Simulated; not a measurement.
# InBi: relaxation and properties, part 4 of 4

Aim: for InBi, relax cell and atoms, compute bands, density of states and charges and compare with the cell as listed.

DFT PBE, scalar-relativistic, plane waves, PAW.

### Step 6. Back to the database's cell

The COD entry's cell or inner coordinates are ideal or old and differ from later refinements, so a difference from it is no clean test against experiment.

Input file input.yaml:

```yaml
crystal:
  lattice:
    - [4.9589, 0.0, 0.0]
    - [0.0, 4.9589, 0.0]
    - [0.0, 0.0, 4.8396]
  atoms:
    - { symbol: In, position: [0.0, 0.0, 0.0] }
    - { symbol: In, position: [0.5, 0.5, 0.0] }
    - { symbol: Bi, position: [0.0, 0.5, 0.3918] }
    - { symbol: Bi, position: [0.5, 0.0, 0.6082] }
basis:
  ecutwfc: 420
kpoints:
  mp_grid: { grid: [8, 8, 10] }
hamiltonian:
  xc: pbe
scf:
  occupations: { method: gaussian, width: 0.1 }
output:
  forces: true
  stress: true
  eigenvalues: true
  populations: true
  write_density: true
  write_potential: true
  elf: true
  volumetric_format: npy
```

The run is started by

```sh
dft run input.yaml --threads 1 --pin off --max-ram 2560MiB --backend cpu --events-out ev --progress --plain --runs-dir out
```

The program printed, shortened:

```text
[...]
SCF converged after 7 iterations
Free energy (F): -35988.772605 eV
[...]
E sigma→0 (E₀):  -35988.769868 eV
Entropy (-TS):   -0.005474 eV (-1.369 meV/atom)
Fermi energy:    10.283471 eV
[...]
--- Forces (eV/Å), atoms counted from 1 ---
  atom   1  In     0.00000000     0.00000000     0.00000000
  atom   2  In     0.00000000     0.00000000     0.00000000
  atom   3  Bi     0.00000000     0.00000000     0.18746288
[...]
--- Stress (GPa, compression-positive) ---
        1.828479       0.000000       0.000000
        0.000000       1.828479       0.000000
        0.000000       0.000000       2.634237
  P = ⅓ Tr σ = 2.0971 GPa (20.971 kbar)
--- Band table (eV; the first three rows and the last of 90) ---
[...]
--- Löwdin populations: 4 sites ---
  site symbol       q [e]
     0     In     13.0488
     1     In     13.0488
     2     Bi     14.8939
     3     Bi     14.8939
  spilling = 0.002048 (of n_electrons = 56.000000)
```

Run time: 31 s. Hardware: 1 thread of Arm Neoverse V2, shared host; peak memory 0.52 GiB.

Per atom:

| atom | Löwdin electrons |
| --- | --- |
| In1 | 13.05 |
| In2 | 13.05 |
| Bi3 | 14.89 |
| Bi4 | 14.89 |

Density in a lattice plane of the grid's cell (edges 4.96 and 4.84 Å, at 0.000 of the third edge), which holds In and Bi.

Values in e/Å³, 12 rows by 12 columns:
```
 6.84  3.67  0.75  0.22  0.15  0.15  0.15  0.15  0.15  0.22  0.75  3.67
 1.29  0.79  0.32  0.22  0.26  0.40  0.50  0.40  0.26  0.22  0.32  0.79
 0.24  0.21  0.18  0.25  0.57  1.75  2.79  1.75  0.57  0.25  0.18  0.21
 0.08  0.09  0.13  0.30  1.29  4.77  6.71  4.77  1.29  0.30  0.13  0.09
 0.05  0.06  0.10  0.30  1.54  5.43  7.57  5.43  1.54  0.30  0.10  0.06
 0.04  0.05  0.08  0.22  0.82  3.03  4.49  3.03  0.82  0.22  0.08  0.05
 0.05  0.05  0.07  0.13  0.32  0.71  1.04  0.71  0.32  0.13  0.07  0.05
 0.08  0.08  0.07  0.08  0.12  0.20  0.24  0.20  0.12  0.08  0.07  0.08
 0.24  0.19  0.11  0.07  0.06  0.07  0.08  0.07  0.06  0.07  0.11  0.19
 1.29  0.78  0.27  0.10  0.05  0.04  0.04  0.04  0.05  0.10  0.27  0.78
 6.84  3.67  0.73  0.17  0.07  0.05  0.04  0.05  0.07  0.17  0.73  3.67
12.98  6.65  1.17  0.22  0.10  0.07  0.07  0.07  0.10  0.22  1.17  6.65
```
Columns run along the first of these edges and rows up along the second, over one cell in 12 and 12 even steps from the bottom left corner. Atoms in the plane (fractional): In at (0.00, 0.00), Bi at (0.50, 0.61).

ELF in the same plane.

Values, 12 rows by 12 columns:
```
0.02 0.12 0.27 0.29 0.36 0.35 0.34 0.35 0.36 0.29 0.27 0.12
0.27 0.28 0.25 0.39 0.41 0.37 0.37 0.37 0.41 0.39 0.25 0.28
0.25 0.26 0.35 0.42 0.40 0.40 0.34 0.40 0.40 0.42 0.35 0.26
0.23 0.25 0.34 0.41 0.42 0.19 0.11 0.19 0.42 0.41 0.34 0.25
0.10 0.14 0.29 0.42 0.43 0.15 0.22 0.15 0.43 0.42 0.29 0.14
0.06 0.08 0.21 0.42 0.46 0.35 0.22 0.35 0.46 0.42 0.21 0.08
0.10 0.10 0.14 0.33 0.47 0.48 0.47 0.48 0.47 0.33 0.14 0.10
0.23 0.20 0.14 0.17 0.35 0.48 0.50 0.48 0.35 0.17 0.14 0.20
0.25 0.25 0.22 0.14 0.14 0.22 0.27 0.22 0.14 0.14 0.22 0.25
0.27 0.29 0.25 0.21 0.10 0.07 0.07 0.07 0.10 0.21 0.25 0.29
0.02 0.13 0.29 0.24 0.17 0.10 0.08 0.10 0.17 0.24 0.29 0.13
0.00 0.03 0.28 0.25 0.26 0.21 0.19 0.21 0.26 0.25 0.28 0.03
```
Columns run along the first of these edges and rows up along the second, over one cell in 12 and 12 even steps from the bottom left corner. Atoms in the plane (fractional): In at (0.00, 0.00), Bi at (0.50, 0.61).

Both are smooth fields of the valence electrons: close to the nuclei they are not physical.

Outside the cores ELF peaks at 0.51 beside Bi, off the lines to its neighbours, 1.4 Å from Bi.

### Step 7. Atoms relaxed in the listed cell

Edit input.yaml of step 6 so:

```diff
@@ -22,3 +22,2 @@
   eigenvalues: true
-  populations: true
   write_density: true
@@ -27 +26,5 @@
   volumetric_format: npy
+relax:
+  adjacent_minimum: "off"
+  f_tol: 0.01
+  max_steps: 40
```

The run is started by

```sh
dft run input.yaml --threads 1 --pin off --max-ram 2560MiB --backend cpu --events-out ev --progress --plain --runs-dir out
```

The program printed, shortened:

```text
[...]
relax step   3: F+E_penalty+E_count = -35988.78361731 eV  Δ(F+E_penalty+E_count) = -7.768e-5 eV  max|allowed force component| = 2.510e-3 eV/Å  Δτ_max = 0.0046 Å  (4 SCF iters, accepted)
SCF converged after 4 iterations
Free energy (F): -35988.783617 eV
[...]
E sigma→0 (E₀):  -35988.780717 eV
Entropy (-TS):   -0.005801 eV (-1.450 meV/atom)
Fermi energy:    10.359193 eV
[...]
--- Relaxed structure (3 steps of the walk, 3 accepted, 0 SCFs on fresh bases) ---
  F+E_penalty+E_count = -35988.78361731 eV   max|allowed force component| = 2.510e-3 eV/Å
  atoms:
    - { symbol: In, position: [9.479525517631588e-36, 1.68777748651005e-36, 1.492321119814062e-35] }
    - { symbol: In, position: [0.5, 0.5, -1.492321119814062e-35] }
    - { symbol: Bi, position: [-2.0701349423725093e-35, 0.5, 0.4043857705101145] }
    - { symbol: Bi, position: [0.5, -2.9204239654218844e-36, 0.5956142294898855] }
```

Wall time 64 s (1 thread of Arm Neoverse V2, shared host); peak memory 0.56 GiB.

Density in a lattice plane of the grid's cell (edges 4.96 and 4.84 Å, at 0.000 of the third edge), which holds In and Bi.

Ten even steps from ' ' (0.04 e/Å³) to '@' (12.97 e/Å³):
```
##**==..                                  ..==**
==--::..                                  ..::--
....                                          ..
                                                
                    ..........                  
                  ..::------::..                
                ..::--==++==--::..              
                ..::==++**++==::..              
                ..::--++++++--::..              
                  ..::------::..                
                    ..........                  
                                                
                                                
                                                
                                                
                                                
....                                          ..
==--::..                                  ..::--
##**==..                                  ..==**
@@%%++::                                  ::++%%
```
Columns run along the first of these edges and rows up along the second, over one cell in 24 and 20 even steps from the bottom left corner. Atoms in the plane (fractional): In at (0.00, 0.00), Bi at (0.50, 0.60).

ELF in the same plane.

Ten even steps from ' ' (0.00) to '@' (0.49):
```
    ..--++++++****++++++++++++++****++++++--..  
....--++++++**######################**++++++--..
==++++++++++##%%%%##############%%%%##++++++++++
++++++++++##%%%%%%####%%%%%%####%%%%%%##++++++++
++++++**####%%%%%%%%%%%%##%%%%%%%%%%%%####**++++
++++++**####%%%%%%%%**======**%%%%%%%%####**++++
--====++**##%%%%%%**--::::::--**%%%%%%##**++====
::::--==**##%%%%%%++::--**--::++%%%%%%##**==--::
....::--++##%%%%@@**--::::::--**@@%%%%##++--::..
......::==**%%@@@@%%**==--==**%%@@@@%%**==::....
......::--++%%@@@@@@@@%%##%%@@@@@@@@%%++--::....
::::::::::==**%%@@@@@@@@@@@@@@@@@@%%**==::::::::
--------::--==**%%@@@@@@@@@@@@@@%%**==--::------
++++====------==++##%%@@@@@@%%##++==------====++
++++++++==--::::--==++******++==--::::--==++++++
++++++++====--::::::::::::::::::::::--====++++++
==++++++++====--::..............::--====++++++++
....--++++++====--::..........::--====++++++--..
    ..==++++++====--::::::::::--====++++++==..  
      --++++++++++==----------==++++++++++--    
```
Columns run along the first of these edges and rows up along the second, over one cell in 24 and 20 even steps from the bottom left corner. Atoms in the plane (fractional): In at (0.00, 0.00), Bi at (0.50, 0.60).

Both are smooth fields of the valence electrons: close to the nuclei they are not physical.

The highest ELF values outside the cores: 0.50 beside Bi, off the lines to its neighbours, 1.3 Å from Bi.

### Step 8. Changed: occupations.method methfessel_paxton, occupations.width 0.05

Input file input.yaml:

```yaml
crystal:
  lattice:
    - [4.9589, 0.0, 0.0]
    - [0.0, 4.9589, 0.0]
    - [0.0, 0.0, 4.8396]
  atoms:
    - { symbol: In, position: [0.0, 0.0, 0.0] }
    - { symbol: In, position: [0.5, 0.5, 0.0] }
    - { symbol: Bi, position: [0.0, 0.5, 0.4043857705] }
    - { symbol: Bi, position: [0.5, 0.0, 0.5956142295] }
basis:
  ecutwfc: 420
kpoints:
  mp_grid: { grid: [8, 8, 10] }
hamiltonian:
  xc: pbe
scf:
  occupations: { method: methfessel_paxton, width: 0.05 }
output:
  forces: true
  eigenvalues: true
  stress: true
```

The run is started by

```sh
dft run input.yaml --threads 1 --pin off --max-ram 2560MiB --backend cpu --events-out ev --progress --plain --runs-dir out
```

The program printed, shortened:

```text
Warning: RAYON_NUM_THREADS=1 ignored (pool sized by the plan → 1); use --threads N
[...]
[... 4 set-up lines as earlier in the session ...]
[...]
Crystal: 4 atoms, lattice volume = 119.009 Å³
[...]
--- Forces (eV/Å), atoms counted from 1 ---
  atom   1  In     0.00000000     0.00000000     0.00000000
  atom   2  In     0.00000000     0.00000000     0.00000000
  atom   3  Bi     0.00000000     0.00000000    -0.00902494
  atom   4  Bi     0.00000000     0.00000000     0.00902494
[...]
--- Stress (GPa, compression-positive) ---
        1.479884       0.000000       0.000000
        0.000000       1.479884       0.000000
        0.000000       0.000000       2.012326
  P = ⅓ Tr σ = 1.6574 GPa (16.574 kbar)
--- Band table (eV; the first three rows and the last of 90) ---
[...]
```

Run time: 18 s. Hardware: 1 thread of Arm Neoverse V2, shared host; peak memory 0.53 GiB.

| run | ending | energy change | pressure (GPa) | gap (eV) | force (eV/Å) | cycles | time |
| --- | --- | --- | --- | --- | --- | --- | --- |
| step 7 | converged | 0 | 1.7 | 0.00 | 0.00 | - | 64 s |
| variant | converged | +0.1 meV/atom (σ→0) | 1.7 | 0.00 | 0.01 | 7 | 18 s |

Changing the smearing leaves the energy as it was (+0.1 meV/atom).

### Step 9. Outcome

The summary covers parts 1 to 4. Changes of volume or cell count from the first structure of part 1.

| quantity | value |
| --- | --- |
| relaxed cell | a = 4.969 Å, b = 4.969 Å, c = 5.053 Å, α = 90.00°, β = 90.00°, γ = 90.00° |
| space group (0.01 Å) | P4/nmm (No. 129) |
| volume | 31.19 Å³/atom |
| formation energy (elements from runs with the same settings, not shown) | -0.01 eV/atom |
| gap | none (metal) |
| states at the Fermi level | 0.52 per eV per cell |
| Bader charges | In +0.19, Bi -0.19 e |
| listed cell | 11.1 meV/atom above the relaxed cell, 2.1 GPa, gap none (metal) |
| listed cell, atoms relaxed | 8.4 meV/atom above the relaxed cell, 1.7 GPa, gap none (metal) |
| step 4, run with occupations.method fermi_dirac, occupations.width 0.05 (against step 3) | +0.1 meV/atom |
| step 8, run with occupations.method methfessel_paxton, occupations.width 0.05 (against step 7) | +0.1 meV/atom |

In words: Relaxation raised the volume by 4.8 %. The shape changed too: the edges of the input's cell moved by +0.2, +0.2, +4.4 %. One edge grew alone, across layers that this level holds without a dispersion term. Against the measured lattice constant a of InBi, 5.01 Å (quoted in “A topological material in the III-V family: heteroepitaxial InBi on InAs”, 2018, arxiv:1806.03061), the calculated 4.969 Å is off by -0.8 %. Measured lattice constant c of InBi: 4.776 Å (“Extremely large magnetoresistance induced by hidden three-dimensional Dirac bands in nonmagnetic semimetal InBi”, 2018, arxiv:1811.09383). This calculation gives 5.053 Å (+5.8 %). So large a difference can come from the functional (as between layers that it hardly binds), but also from another choice of axes, another phase or a misread value. That is the cell relaxed with PBE, without thermal expansion or zero-point motion. This level has no dispersion term, which layered crystals need along their stacking axis. It comes out metallic. Of the projected weight within 0.25 eV of the Fermi level, the largest part is Bi 6p (58 %) and In 5p (26 %). Bader charges reach 0.2 e, so charge transfer in this metal is small. Spin-orbit coupling is left out, which matters for the bands of Bi.
